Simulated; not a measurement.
# BeHSe (doublet): PBE, BLYP, r2SCAN, B97M-V, PBE0, B3LYP, wB97M-V over vertical spin and charge gaps, def2-QZVPP

Aim: run BeHSe (doublet) with these functionals over vertical spin and charge gaps, and hold them against the top wave-function level at the same points.

Computed with an electronic-structure code, Gaussian basis. Level: def2-QZVPP, all electrons in the functionals.

The runs, in order: PBE, BLYP, r2SCAN, B97M-V, PBE0, B3LYP, wB97M-V, at charge 0, doublet; charge 0, quartet; charge 1, singlet; charge 1, triplet.

8 further runs of the same task are left out: 8 set aside as unsound or not needed.

## Step 1: What is computed

The geometry is a PBE0/def2-TZVP stationary point (not a proven minimum). No spin-orbit coupling is included. The filled d shell of Se may be among the frozen orbitals whatever the setting's name suggests; the logs give the count.

3 atoms, charge 0, spin multiplicity 2.

Atoms are counted from 1 here; the program's logs count them from 0.

Bond lengths: Se1–Be2 2.039 Å, Be2–H3 1.334 Å. Angles: Se1–Be2–H3 180.0°.

No dispersion term is added; B97M-V, wB97M-V hold VV10 nonlocal correlation. B3LYP takes the VWN-RPA correlation.

The geometry shown and the zero of energy belong to the point charge 0, doublet. The yardstick, RCCSD(T), and other wave-function levels (R restricted, U unrestricted, valence and pair active spaces) come from earlier runs.

## Step 2: PBE, charge 0, doublet

in.yaml reads:

```yaml
crystal:
  periodic: [false, false, false]
  atoms:
    - {symbol: Se, position_ang: [0.000000, 0.000000, 1.804000]}
    - {symbol: Be, position_ang: [0.000000, 0.000000, -0.235000]}
    - {symbol: H, position_ang: [0.000000, 0.000000, -1.569000]}
basis:
  gaussian: {orbitals: "def2-QZVPP.json"}
magnetization: {spin_polarized: true, initial_magnetization: 1}
hamiltonian: {xc: {name: PBE}}
output: {orbitals: {seedname: orbitals}}
```

Command:

```bash
dft run in.yaml --threads 1 --pin off --events-out ev --progress --plain --max-ram 2393MiB
```

Output:

```text
Functional definition: PBE
  name "PBE"
  cite "Perdew, Burke & Ernzerhof, Phys. Rev. Lett. 77, 3865 (1996) doi:10.1103/PhysRevLett.77.3865"
  parent pbe
  parameter kappa = 0.804
  parameter beta = 0.06672455060314922
  exchange = pbe_x(kappa = kappa, mu = beta*pi^2/3)
  correlation = pbe_c(beta = beta)
726 factors; their error is unknown
mean field evaluation 1: about -65756.7429 eV, gradient 1.2e1 eV
mean field evaluation 2: about -65757.2780 eV, gradient 6.7e0 eV
mean field evaluation 4: about -65757.5355 eV, gradient 5.5e-1 eV
mean field evaluation 8: about -65757.5339 eV, gradient 9.2e-3 eV
mean field evaluation 16: about -65755.0059 eV, gradient 9.9e0 eV
mean field evaluation 32: about -65756.1996 eV, gradient 1.1e0 eV
mean field -65757.53388212 eV, -2416.5447981107 hartree, gradient 5.6e-5 eV, S^2 0.753054; 4 other end points of the search recorded, 0 dependent functions left out
reference -65757.53392102 eV, -2416.5447995403 hartree; 20, 19 occupied and 135, 136 virtual orbitals, 726 factors
Total energy: -65757.53392102 eV, -2416.5447995403 hartree
```

Run time: 11 s. Hardware: 1 thread of Arm Neoverse V1, shared host.

From the report: ⟨S²⟩ of the determinant 0.753 (pure doublet: 0.75).

## Step 3: PBE, charge 0, quartet

Edit in.yaml of step 2 so:

```diff
@@ -8,3 +8,3 @@
   gaussian: {orbitals: "def2-QZVPP.json"}
-magnetization: {spin_polarized: true, initial_magnetization: 1}
+magnetization: {spin_polarized: true, initial_magnetization: 3}
 hamiltonian: {xc: {name: PBE}}
```

The command is unchanged.

Output, cut to the lines that bear on the results:

```text
Functional definition: PBE
  name "PBE"
  cite "Perdew, Burke & Ernzerhof, Phys. Rev. Lett. 77, 3865 (1996) doi:10.1103/PhysRevLett.77.3865"
  parent pbe
[...]
726 factors; their error is unknown
[...]
mean field -65752.61228989 eV, -2416.3639329321 hartree, gradient 1.8e-5 eV, S^2 3.756124; 15 other end points of the search recorded, 0 dependent functions left out
reference -65752.61233027 eV, -2416.3639344160 hartree; 21, 18 occupied and 134, 137 virtual orbitals, 726 factors
Total energy: -65752.61233027 eV, -2416.3639344160 hartree
```

Wall time 39 s (1 thread of Arm Neoverse V1, shared host); peak memory 0.27 GiB.

From the report: ⟨S²⟩ of the determinant 3.756 (pure quartet: 3.75).

From charge 0, doublet: +113.5 kcal/mol.

## Step 4: PBE, charge 1, singlet

Edit in.yaml of step 3 so:

```diff
@@ -8,3 +8,4 @@
   gaussian: {orbitals: "def2-QZVPP.json"}
-magnetization: {spin_polarized: true, initial_magnetization: 3}
+total_charge: 1
+magnetization: {spin_polarized: true, initial_magnetization: 0}
 hamiltonian: {xc: {name: PBE}}
```

Same command.

Output, cut to the lines that bear on the results:

```text
Functional definition: PBE
  name "PBE"
  cite "Perdew, Burke & Ernzerhof, Phys. Rev. Lett. 77, 3865 (1996) doi:10.1103/PhysRevLett.77.3865"
  parent pbe
[...]
726 factors; their error is unknown
[...]
mean field -65747.39003725 eV, -2416.1720186873 hartree, gradient 1.4e-5 eV, S^2 1.006106; 19 other end points of the search recorded, 0 dependent functions left out
reference -65747.39007685 eV, -2416.1720201428 hartree; 19, 19 occupied and 136, 136 virtual orbitals, 726 factors
Total energy: -65747.39007685 eV, -2416.1720201428 hartree
```

It took 56 s on 1 thread of Arm Neoverse V1, shared host; peak memory 0.3 GiB.

From the report: ⟨S²⟩ of the determinant 1.006 (pure singlet: 0.00). The determinant is far from a pure spin state, so its energy mixes those of several spin states (harmless only where they are near-degenerate, as at dissociation).

From charge 0, doublet: +233.9 kcal/mol.

## Step 5: PBE, charge 1, triplet

Edit in.yaml of step 4 so:

```diff
@@ -9,3 +9,3 @@
 total_charge: 1
-magnetization: {spin_polarized: true, initial_magnetization: 0}
+magnetization: {spin_polarized: true, initial_magnetization: 2}
 hamiltonian: {xc: {name: PBE}}
```

The command is unchanged.

Output:

```text
Functional definition: PBE
  name "PBE"
  cite "Perdew, Burke & Ernzerhof, Phys. Rev. Lett. 77, 3865 (1996) doi:10.1103/PhysRevLett.77.3865"
  parent pbe
  parameter kappa = 0.804
  parameter beta = 0.06672455060314922
  exchange = pbe_x(kappa = kappa, mu = beta*pi^2/3)
  correlation = pbe_c(beta = beta)
726 factors; their error is unknown
mean field evaluation 1: about -65746.5943 eV, gradient 1.3e1 eV
mean field evaluation 2: about -65741.8572 eV, gradient 1.8e1 eV
mean field evaluation 4: about -65747.5040 eV, gradient 4.8e0 eV
mean field evaluation 8: about -65742.7747 eV, gradient 1.7e1 eV
mean field evaluation 16: about -65747.7234 eV, gradient 2.5e-2 eV
mean field evaluation 32: about -65742.5987 eV, gradient 1.7e1 eV
mean field evaluation 64: about -65746.4647 eV, gradient 6.4e0 eV
mean field -65747.72346199 eV, -2416.1842718206 hartree, gradient 2.1e-5 eV, S^2 2.003880; 11 other end points of the search recorded, 0 dependent functions left out
reference -65747.72350315 eV, -2416.1842733331 hartree; 20, 18 occupied and 135, 137 virtual orbitals, 726 factors
Total energy: -65747.72350315 eV, -2416.1842733331 hartree
```

Run time: 18 s. Hardware: 1 thread of Arm Neoverse V1, shared host; peak memory 0.27 GiB.

From the report: ⟨S²⟩ of the determinant 2.004 (pure triplet: 2.00).

From charge 0, doublet: +226.2 kcal/mol.

## Step 6: BLYP, charge 0, doublet

Edit in.yaml of step 5 so:

```diff
@@ -8,5 +8,3 @@
   gaussian: {orbitals: "def2-QZVPP.json"}
-total_charge: 1
-magnetization: {spin_polarized: true, initial_magnetization: 2}
-hamiltonian: {xc: {name: PBE}}
-output: {orbitals: {seedname: orbitals}}
+magnetization: {spin_polarized: true, initial_magnetization: 1}
+hamiltonian: {xc: {name: BLYP}}
```

Launched as before.

Output:

```text
Functional definition: BLYP
  name "BLYP"
  cite "Becke, Phys. Rev. A 38, 3098 (1988) doi:10.1103/PhysRevA.38.3098"
  cite "Lee, Yang & Parr, Phys. Rev. B 37, 785 (1988) doi:10.1103/PhysRevB.37.785"
  parameter beta = 0.0042
  parameter a = 0.04918
  parameter b = 0.132
  parameter c = 0.2533
  parameter d = 0.349
  exchange = b88_x(beta = beta)
  correlation = lyp_c(a = a, b = b, c = c, d = d)
726 factors; their error is unknown
mean field evaluation 1: about -65768.3904 eV, gradient 1.3e1 eV
mean field evaluation 2: about -65768.7608 eV, gradient 9.6e0 eV
mean field evaluation 4: about -65769.2982 eV, gradient 1.8e0 eV
mean field evaluation 8: about -65769.3193 eV, gradient 1.2e-1 eV
mean field evaluation 16: about -65769.3147 eV, gradient 1.6e-4 eV
mean field evaluation 32: about -65769.3147 eV, gradient 1.3e-3 eV
mean field -65769.31465869 eV, -2416.9777336640 hartree, gradient 7.0e-6 eV, S^2 0.752198; 4 other end points of the search recorded, 0 dependent functions left out
reference -65769.31493697 eV, -2416.9777438908 hartree; 20, 19 occupied and 135, 136 virtual orbitals, 726 factors
Total energy: -65769.31493697 eV, -2416.9777438908 hartree
```

It took 14 s on 1 thread of Arm Neoverse V1, shared host.

From the report: ⟨S²⟩ of the determinant 0.752 (pure doublet: 0.75).

## Step 7: BLYP, charge 0, quartet

Edit in.yaml of step 6 so:

```diff
@@ -8,3 +8,3 @@
   gaussian: {orbitals: "def2-QZVPP.json"}
-magnetization: {spin_polarized: true, initial_magnetization: 1}
+magnetization: {spin_polarized: true, initial_magnetization: 3}
 hamiltonian: {xc: {name: BLYP}}
```

Launched as before.

Output, cut to the lines that bear on the results:

```text
Functional definition: BLYP
  name "BLYP"
  cite "Becke, Phys. Rev. A 38, 3098 (1988) doi:10.1103/PhysRevA.38.3098"
  cite "Lee, Yang & Parr, Phys. Rev. B 37, 785 (1988) doi:10.1103/PhysRevB.37.785"
[...]
726 factors; their error is unknown
[...]
mean field -65764.25197650 eV, -2416.7916835254 hartree, gradient 4.3e-6 eV, S^2 3.754374; 17 other end points of the search recorded, 0 dependent functions left out
reference -65764.25224496 eV, -2416.7916933910 hartree; 21, 18 occupied and 134, 137 virtual orbitals, 726 factors
Total energy: -65764.25224496 eV, -2416.7916933910 hartree
```

Run time: 40 s. Hardware: 1 thread of Arm Neoverse V1, shared host; peak memory 0.27 GiB.

From the report: ⟨S²⟩ of the determinant 3.754 (pure quartet: 3.75).

From charge 0, doublet: +116.7 kcal/mol.

## Step 8: BLYP, charge 1, singlet

Edit in.yaml of step 7 so:

```diff
@@ -8,3 +8,4 @@
   gaussian: {orbitals: "def2-QZVPP.json"}
-magnetization: {spin_polarized: true, initial_magnetization: 3}
+total_charge: 1
+magnetization: {spin_polarized: true, initial_magnetization: 0}
 hamiltonian: {xc: {name: BLYP}}
```

Same command.

Output, cut to the lines that bear on the results:

```text
Functional definition: BLYP
  name "BLYP"
  cite "Becke, Phys. Rev. A 38, 3098 (1988) doi:10.1103/PhysRevA.38.3098"
  cite "Lee, Yang & Parr, Phys. Rev. B 37, 785 (1988) doi:10.1103/PhysRevB.37.785"
[...]
726 factors; their error is unknown
[...]
mean field -65759.32091243 eV, -2416.6104702633 hartree, gradient 1.9e-5 eV, S^2 1.004554; 15 other end points of the search recorded, 0 dependent functions left out
reference -65759.32119749 eV, -2416.6104807389 hartree; 19, 19 occupied and 136, 136 virtual orbitals, 726 factors
Total energy: -65759.32119749 eV, -2416.6104807389 hartree
```

Wall time 48 s (1 thread of Arm Neoverse V1, shared host); peak memory 0.28 GiB.

From the report: ⟨S²⟩ of the determinant 1.005 (pure singlet: 0.00). The determinant is far from a pure spin state, so its energy mixes those of several spin states (harmless only where they are near-degenerate, as at dissociation).

From charge 0, doublet: +230.5 kcal/mol.

## Step 9: BLYP, charge 1, triplet

Edit in.yaml of step 8 so:

```diff
@@ -9,3 +9,3 @@
 total_charge: 1
-magnetization: {spin_polarized: true, initial_magnetization: 0}
+magnetization: {spin_polarized: true, initial_magnetization: 2}
 hamiltonian: {xc: {name: BLYP}}
```

Same command.

Output, cut to the lines that bear on the results:

```text
Functional definition: BLYP
  name "BLYP"
  cite "Becke, Phys. Rev. A 38, 3098 (1988) doi:10.1103/PhysRevA.38.3098"
  cite "Lee, Yang & Parr, Phys. Rev. B 37, 785 (1988) doi:10.1103/PhysRevB.37.785"
[...]
726 factors; their error is unknown
[...]
mean field -65759.58534935 eV, -2416.6201881407 hartree, gradient 1.7e-5 eV, S^2 2.002888; 10 other end points of the search recorded, 0 dependent functions left out
reference -65759.58563599 eV, -2416.6201986745 hartree; 20, 18 occupied and 135, 137 virtual orbitals, 726 factors
Total energy: -65759.58563599 eV, -2416.6201986745 hartree
```

It took 20 s on 1 thread of Arm Neoverse V1, shared host; peak memory 0.27 GiB.

From the report: ⟨S²⟩ of the determinant 2.003 (pure triplet: 2.00).

From charge 0, doublet: +224.4 kcal/mol.

## Step 10: r2SCAN, charge 0, doublet

Edit in.yaml of step 9 so:

```diff
@@ -8,4 +8,3 @@
   gaussian: {orbitals: "def2-QZVPP.json"}
-total_charge: 1
-magnetization: {spin_polarized: true, initial_magnetization: 2}
-hamiltonian: {xc: {name: BLYP}}
+magnetization: {spin_polarized: true, initial_magnetization: 1}
+hamiltonian: {xc: {name: r2SCAN}}
```

The command is unchanged.

Output:

```text
Functional definition: r2SCAN
  name "r2SCAN"
  cite "Furness, Kaplan, Ning, Perdew & Sun, J. Phys. Chem. Lett. 11, 8208 (2020) doi:10.1021/acs.jpclett.0c02405"
  cite "Furness, Kaplan, Ning, Perdew & Sun, J. Phys. Chem. Lett. 11, 9248 (2020) doi:10.1021/acs.jpclett.0c03077"
  parent r2scan
  parameter k0 = 0.174
  parameter k1 = 0.065
  parameter a1 = 4.9479
  exchange = r2scan_x(k0 = k0, k1 = k1, a1 = a1)
  correlation = r2scan_c
726 factors; their error is unknown
mean field evaluation 1: about -65767.0957 eV, gradient 9.6e0 eV
mean field evaluation 2: about -65767.5757 eV, gradient 4.2e0 eV
mean field evaluation 4: about -65767.6811 eV, gradient 4.6e-1 eV
mean field evaluation 8: about -65767.6758 eV, gradient 8.9e-2 eV
mean field evaluation 16: about -65767.6758 eV, gradient 2.4e-5 eV
mean field -65767.67578255 eV, -2416.9175060771 hartree, gradient 2.4e-5 eV, S^2 0.755622; 1 other end points of the search recorded, 0 dependent functions left out
reference -65767.67579908 eV, -2416.9175066843 hartree; 20, 19 occupied and 135, 136 virtual orbitals, 726 factors
Total energy: -65767.67579908 eV, -2416.9175066843 hartree
```

It took 14 s on 1 thread of Arm Neoverse V1, shared host; peak memory 0.25 GiB.

From the report: ⟨S²⟩ of the determinant 0.756 (pure doublet: 0.75).

## Step 11: r2SCAN, charge 0, quartet

Edit in.yaml of step 10 so:

```diff
@@ -8,3 +8,3 @@
   gaussian: {orbitals: "def2-QZVPP.json"}
-magnetization: {spin_polarized: true, initial_magnetization: 1}
+magnetization: {spin_polarized: true, initial_magnetization: 3}
 hamiltonian: {xc: {name: r2SCAN}}
```

Launched as before.

Output, cut to the lines that bear on the results:

```text
Functional definition: r2SCAN
  name "r2SCAN"
  cite "Furness, Kaplan, Ning, Perdew & Sun, J. Phys. Chem. Lett. 11, 8208 (2020) doi:10.1021/acs.jpclett.0c02405"
  cite "Furness, Kaplan, Ning, Perdew & Sun, J. Phys. Chem. Lett. 11, 9248 (2020) doi:10.1021/acs.jpclett.0c03077"
  parent r2scan
[...]
726 factors; their error is unknown
[...]
mean field -65762.62550046 eV, -2416.7319116333 hartree, gradient 2.0e-5 eV, S^2 3.764298; 16 other end points of the search recorded, 0 dependent functions left out
reference -65762.62551972 eV, -2416.7319123413 hartree; 21, 18 occupied and 134, 137 virtual orbitals, 726 factors
Total energy: -65762.62551972 eV, -2416.7319123413 hartree
```

It took 91 s on 1 thread of Arm Neoverse V1, shared host; peak memory 0.34 GiB.

From the report: ⟨S²⟩ of the determinant 3.764 (pure quartet: 3.75).

From charge 0, doublet: +116.5 kcal/mol.

## Step 12: r2SCAN, charge 1, singlet

Edit in.yaml of step 11 so:

```diff
@@ -8,3 +8,4 @@
   gaussian: {orbitals: "def2-QZVPP.json"}
-magnetization: {spin_polarized: true, initial_magnetization: 3}
+total_charge: 1
+magnetization: {spin_polarized: true, initial_magnetization: 0}
 hamiltonian: {xc: {name: r2SCAN}}
```

Same command.

Output, cut to the lines that bear on the results:

```text
Functional definition: r2SCAN
  name "r2SCAN"
  cite "Furness, Kaplan, Ning, Perdew & Sun, J. Phys. Chem. Lett. 11, 8208 (2020) doi:10.1021/acs.jpclett.0c02405"
  cite "Furness, Kaplan, Ning, Perdew & Sun, J. Phys. Chem. Lett. 11, 9248 (2020) doi:10.1021/acs.jpclett.0c03077"
  parent r2scan
[...]
726 factors; their error is unknown
[...]
mean field -65757.48454538 eV, -2416.5429850187 hartree, gradient 1.2e-5 eV, S^2 1.012181; 20 other end points of the search recorded, 0 dependent functions left out
reference -65757.48456097 eV, -2416.5429855919 hartree; 19, 19 occupied and 136, 136 virtual orbitals, 726 factors
Total energy: -65757.48456097 eV, -2416.5429855919 hartree
```

Run time: 2.1 min. Hardware: 1 thread of Arm Neoverse V1, shared host; peak memory 0.35 GiB.

From the report: ⟨S²⟩ of the determinant 1.012 (pure singlet: 0.00). The determinant is far from a pure spin state, so its energy mixes those of several spin states (harmless only where they are near-degenerate, as at dissociation).

From charge 0, doublet: +235.0 kcal/mol.

## Step 13: r2SCAN, charge 1, triplet

Edit in.yaml of step 12 so:

```diff
@@ -9,3 +9,3 @@
 total_charge: 1
-magnetization: {spin_polarized: true, initial_magnetization: 0}
+magnetization: {spin_polarized: true, initial_magnetization: 2}
 hamiltonian: {xc: {name: r2SCAN}}
```

Launched as before.

Output, cut to the lines that bear on the results:

```text
Functional definition: r2SCAN
  name "r2SCAN"
  cite "Furness, Kaplan, Ning, Perdew & Sun, J. Phys. Chem. Lett. 11, 8208 (2020) doi:10.1021/acs.jpclett.0c02405"
  cite "Furness, Kaplan, Ning, Perdew & Sun, J. Phys. Chem. Lett. 11, 9248 (2020) doi:10.1021/acs.jpclett.0c03077"
  parent r2scan
[...]
726 factors; their error is unknown
[...]
mean field -65757.83405780 eV, -2416.5558293635 hartree, gradient 6.6e-6 eV, S^2 2.006156; 5 other end points of the search recorded, 0 dependent functions left out
reference -65757.83407378 eV, -2416.5558299507 hartree; 20, 18 occupied and 135, 137 virtual orbitals, 726 factors
Total energy: -65757.83407378 eV, -2416.5558299507 hartree
```

It took 27 s on 1 thread of Arm Neoverse V1, shared host; peak memory 0.28 GiB.

From the report: ⟨S²⟩ of the determinant 2.006 (pure triplet: 2.00).

From charge 0, doublet: +227.0 kcal/mol.

## Step 14: B97M-V, charge 0, doublet

Edit in.yaml of step 13 so:

```diff
@@ -8,4 +8,3 @@
   gaussian: {orbitals: "def2-QZVPP.json"}
-total_charge: 1
-magnetization: {spin_polarized: true, initial_magnetization: 2}
-hamiltonian: {xc: {name: r2SCAN}}
+magnetization: {spin_polarized: true, initial_magnetization: 1}
+hamiltonian: {xc: {name: B97M-V}}
```

The command is unchanged.

Output, cut to the lines that bear on the results:

```text
Functional definition: B97M-V
  name "B97M-V"
  cite "Mardirossian & Head-Gordon, J. Chem. Phys. 142, 074111 (2015) doi:10.1063/1.4907719"
  cite "Becke, J. Chem. Phys. 107, 8554 (1997) doi:10.1063/1.475007"
  cite "Vydrov & Van Voorhis, J. Chem. Phys. 133, 244103 (2010) doi:10.1063/1.3521275"
  # Of w^i u^j: cxij and so on, Table III.
[...]
  gx(w, u) = cx00 + cx01*u + cx02*u^2 + (cx10 + cx11*u)*w
  gss(w, u) = css00 + css02*u^2 + css10*w + (css32*w^3 + css42*w^4)*u^2
  gos(w, u) = cos00 + cos01*u + cos03*u^3 + cos10*w + cos32*w^3*u^2
[...]
      + integral(e_c_pw_mod_opposite_spin*gos(b97_w_opposite, b97_u_opposite)) + vv10(b, c)
726 factors; their error is unknown
[...]
mean field -65757.04695294 eV, -2416.5269037933 hartree, gradient 2.3e-5 eV, S^2 0.754834; 1 other end points of the search recorded, 0 dependent functions left out
reference -65757.04700948 eV, -2416.5269058709 hartree; 20, 19 occupied and 135, 136 virtual orbitals, 726 factors
Total energy: -65757.04700948 eV, -2416.5269058709 hartree
```

It took 22 s on 1 thread of Arm Neoverse V1, shared host; peak memory 0.31 GiB.

From the report: ⟨S²⟩ of the determinant 0.755 (pure doublet: 0.75).

## Step 15: B97M-V, charge 0, quartet

Edit in.yaml of step 14 so:

```diff
@@ -8,3 +8,3 @@
   gaussian: {orbitals: "def2-QZVPP.json"}
-magnetization: {spin_polarized: true, initial_magnetization: 1}
+magnetization: {spin_polarized: true, initial_magnetization: 3}
 hamiltonian: {xc: {name: B97M-V}}
```

The command is unchanged.

Output, cut to the lines that bear on the results:

```text
Functional definition: B97M-V
  name "B97M-V"
  cite "Mardirossian & Head-Gordon, J. Chem. Phys. 142, 074111 (2015) doi:10.1063/1.4907719"
  cite "Becke, J. Chem. Phys. 107, 8554 (1997) doi:10.1063/1.475007"
  cite "Vydrov & Van Voorhis, J. Chem. Phys. 133, 244103 (2010) doi:10.1063/1.3521275"
  # Of w^i u^j: cxij and so on, Table III.
[...]
  gx(w, u) = cx00 + cx01*u + cx02*u^2 + (cx10 + cx11*u)*w
  gss(w, u) = css00 + css02*u^2 + css10*w + (css32*w^3 + css42*w^4)*u^2
  gos(w, u) = cos00 + cos01*u + cos03*u^3 + cos10*w + cos32*w^3*u^2
[...]
      + integral(e_c_pw_mod_opposite_spin*gos(b97_w_opposite, b97_u_opposite)) + vv10(b, c)
726 factors; their error is unknown
[...]
mean field -65751.88943443 eV, -2416.3373684839 hartree, gradient 1.5e-5 eV, S^2 3.759987; 15 other end points of the search recorded, 0 dependent functions left out
reference -65751.88949317 eV, -2416.3373706426 hartree; 21, 18 occupied and 134, 137 virtual orbitals, 726 factors
Total energy: -65751.88949317 eV, -2416.3373706426 hartree
```

Run time: 2 min. Hardware: 1 thread of Arm Neoverse V1, shared host; peak memory 0.38 GiB.

From the report: ⟨S²⟩ of the determinant 3.760 (pure quartet: 3.75).

From charge 0, doublet: +118.9 kcal/mol.

## Step 16: B97M-V, charge 1, singlet

Edit in.yaml of step 15 so:

```diff
@@ -8,3 +8,4 @@
   gaussian: {orbitals: "def2-QZVPP.json"}
-magnetization: {spin_polarized: true, initial_magnetization: 3}
+total_charge: 1
+magnetization: {spin_polarized: true, initial_magnetization: 0}
 hamiltonian: {xc: {name: B97M-V}}
```

Same command.

Output, cut to the lines that bear on the results:

```text
Functional definition: B97M-V
  name "B97M-V"
  cite "Mardirossian & Head-Gordon, J. Chem. Phys. 142, 074111 (2015) doi:10.1063/1.4907719"
  cite "Becke, J. Chem. Phys. 107, 8554 (1997) doi:10.1063/1.475007"
  cite "Vydrov & Van Voorhis, J. Chem. Phys. 133, 244103 (2010) doi:10.1063/1.3521275"
  # Of w^i u^j: cxij and so on, Table III.
[...]
  gx(w, u) = cx00 + cx01*u + cx02*u^2 + (cx10 + cx11*u)*w
  gss(w, u) = css00 + css02*u^2 + css10*w + (css32*w^3 + css42*w^4)*u^2
  gos(w, u) = cos00 + cos01*u + cos03*u^3 + cos10*w + cos32*w^3*u^2
[...]
      + integral(e_c_pw_mod_opposite_spin*gos(b97_w_opposite, b97_u_opposite)) + vv10(b, c)
726 factors; their error is unknown
[...]
mean field -65746.83863383 eV, -2416.1517549853 hartree, gradient 3.0e-6 eV, S^2 1.008794; 14 other end points of the search recorded, 0 dependent functions left out
reference -65746.83869256 eV, -2416.1517571437 hartree; 19, 19 occupied and 136, 136 virtual orbitals, 726 factors
Total energy: -65746.83869256 eV, -2416.1517571437 hartree
```

It took 2 min on 1 thread of Arm Neoverse V1, shared host; peak memory 0.4 GiB.

From the report: ⟨S²⟩ of the determinant 1.009 (pure singlet: 0.00). The determinant is far from a pure spin state, so its energy mixes those of several spin states (harmless only where they are near-degenerate, as at dissociation).

From charge 0, doublet: +235.4 kcal/mol.

[end of part 1 of 2]
